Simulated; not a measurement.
# Al7C: a trial structure relaxed

The task: take a trial cell of Al7C to zero force and stress.

Method: DFT PBE, scalar-relativistic, plane waves, PAW.

## 1. The system as given

The structure is cubic, space group P-43m (No. 215). Conventional cell: a = 5.414 Å, b = 5.414 Å, c = 5.414 Å, α = 90.00°, β = 90.00°, γ = 90.00°. Al (site symmetry 3m) is surrounded by 3 Al at 2.34 Å and 1 C at 2.37 Å. Al (site symmetry -42m) has 4 Al at 2.34 Å as nearest neighbours. Around C (site symmetry -43m) lie 4 Al at 2.37 Å.

Coordinates:

```
Al C
1.0
     5.41418    0.00000    0.00000
     0.00000    5.41418    0.00000
     0.00000    0.00000    5.41418
Al C
7 1
Cartesian
  1.3677 1.3677 1.3677
  0.0000 2.7071 2.7071
  2.7071 2.7071 0.0000
  2.7071 0.0000 2.7071
  4.0465 1.3677 4.0465
  4.0465 4.0465 1.3677
  1.3677 4.0465 4.0465
  0.0000 0.0000 0.0000
```

The cell is invented: species swapped into a database cell of Si7Ge (P-43m, No. 215), with Al on the Si sites and C on the Ge sites. The dimensions are guesses.

## 2. A first look at the guess

File input.yaml:

```yaml
crystal:
  lattice:
    - [5.41417668, 0.0, 0.0]
    - [0.0, 5.41417668, 0.0]
    - [0.0, 0.0, 5.41417668]
  atoms:
    - { symbol: Al, position: [0.25261521, 0.25261521, 0.25261521] }
    - { symbol: Al, position: [0.0, 0.5, 0.5] }
    - { symbol: Al, position: [0.5, 0.5, 0.0] }
    - { symbol: Al, position: [0.5, 0.0, 0.5] }
    - { symbol: Al, position: [0.74738479, 0.25261521, 0.74738479] }
    - { symbol: Al, position: [0.74738479, 0.74738479, 0.25261521] }
    - { symbol: Al, position: [0.25261521, 0.74738479, 0.74738479] }
    - { symbol: C, position: [0.0, 0.0, 0.0] }
basis:
  ecutwfc: 420
kpoints:
  mp_grid: { grid: [4, 4, 4] }
hamiltonian:
  xc: pbe
scf:
  occupations: { method: gaussian, width: 0.1 }
  lower_state_search: "off"
output:
  forces: true
  stress: true
  eigenvalues: true
```

Run with:

```
$ dft run input.yaml --threads 1 --pin off --max-ram 2048MiB --backend cpu --events-out ev --progress --plain --runs-dir out
```

Log (excerpt; [...] marks lines left out):

```text
Warning: RAYON_NUM_THREADS=1 ignored (pool sized by the plan → 1); use --threads N
[...]
Pseudopotentials: kind: paw
Pseudopotential: Al, paw, valence charge 3, recommended cutoff 420 eV (normal), Al.paw
Pseudopotential: C, paw, valence charge 4, recommended cutoff 420 eV (normal), C.paw
Functional definition: PBE
[...]
Crystal: 8 atoms, lattice volume = 158.707 Å³
Basis set: ecut = 420 eV, 3071 PW (Γ), exchange–correlation on 80×80×80 points (8 copies of the dense FFT grid, shifted against one another)
Bands: 21, of which v1, the nominal top of the filled ones, is band 13 counted from 1 (12 counted from 0)
Symmetry: 24 space group operations
Space group: P-43m (ITA 215), of the structure as read, at distance tolerance 5.4e-5 Å
[...]
  atom   3  Al    -0.00000000     0.00000000     0.00000000
  atom   4  Al    -0.00000000    -0.00000000    -0.00000000
  atom   5  Al     2.45444552    -2.45444552     2.45444552
  atom   6  Al     2.45444552     2.45444552    -2.45444552
  atom   7  Al    -2.45444552     2.45444552     2.45444552
  atom   8  C     -0.00000000     0.00000000    -0.00000000
[...]
--- Stress (GPa, compression-positive) ---
       12.961797      -0.000000      -0.000000
        0.000000      12.961797       0.000000
        0.000000       0.000000      12.961797
  P = ⅓ Tr σ = 12.9618 GPa (129.618 kbar)
--- Band table (eV; the first three rows and the last of 10) ---
  k-point 0: bands = ["-5.2778", "-2.9597", "-0.2433", "-0.2433", "-0.0867", "-0.0867", "-0.0867", "3.5945", "3.5945", "3.5945", "4.1228", "4.1228", "4.1228", "5.0985", "6.4686", "6.4686", "6.4686", "7.1532", "7.1532", "7.3121", "7.3121"]
[...]
```

It took 3 s on 1 thread of Arm Neoverse V1, shared host; peak memory 0.31 GiB.

Read-out: pressure 13.0 GPa, largest force 4.25 eV/Å, gap on this mesh none (metal). A guess like this is first relaxed loosely on the coarse mesh.

## 3. Spin check on a coarse mesh

Changes to input.yaml since step 2:

```diff
@@ -13,3 +13,3 @@
     - { symbol: Al, position: [0.25261521, 0.74738479, 0.74738479] }
-    - { symbol: C, position: [0.0, 0.0, 0.0] }
+    - { symbol: C, position: [0.0, 0.0, 0.0], spin: 1.0 }
 basis:
@@ -27 +27,4 @@
   eigenvalues: true
+  populations: true
+magnetization:
+  spin_polarized: true
```

Run with:

```
$ dft run input.yaml --threads 1 --pin off --max-ram 2048MiB --backend cpu --events-out ev --progress --plain --runs-dir out
```

Log (excerpt; [...] marks lines left out):

```text
[...]
SCF converged after 18 iterations
Magnetization: 0.5479 μB (12.7739 up, 12.2261 down)
Absolute magnetization: 0.5527 μB (∫|ρ↑−ρ↓|, with the PAW one-centre terms)
Spin contamination: 0.0076 ħ² per cell (⟨S²⟩ above its minimum at these occupations)
[...]
Free energy (F): -4002.899585 eV
[...]
E sigma→0 (E₀):  -4002.882309 eV
Entropy (-TS):   -0.034552 eV (-4.319 meV/atom)
Fermi energy:    4.419361 eV
[...]
--- Löwdin populations: 8 sites ---
  site symbol       q [e]    m [muB]
     0     Al      2.7678     0.0296
     1     Al      3.0494     0.0366
     2     Al      3.0494     0.0366
     3     Al      3.0494     0.0366
     4     Al      2.7678     0.0296
     5     Al      2.7678     0.0296
     6     Al      2.7678     0.0296
     7      C      4.5686     0.3122
  spilling = 0.008482 (of n_electrons = 25.000000)
```

It took 14 s on 1 thread of Arm Neoverse V1, shared host; peak memory 0.35 GiB.

Site by site:

| atom | moment in the atom's sphere (μB) | Löwdin electrons |
| --- | --- | --- |
| Al1 | 0.01 | 2.77 |
| Al2 | 0.01 | 3.05 |
| Al3 | 0.01 | 3.05 |
| Al4 | 0.01 | 3.05 |
| Al5 | 0.01 | 2.77 |
| Al6 | 0.01 | 2.77 |
| Al7 | 0.01 | 2.77 |
| C8 | 0.22 | 4.57 |

The Löwdin counts miss 0.21 of the 25 electrons, which the atomic orbitals do not span, so they are no charges.

The same cell is solved with trial moments on C. The largest site moment that stays is 0.22 μB and the cell's total 0.55 μB. The workflow keeps spin only above 0.25 μB on a site, so the next run goes without spin, although a moment survived, so a magnetic state may lie a little lower.

(Part 1 of 4 ends here.)
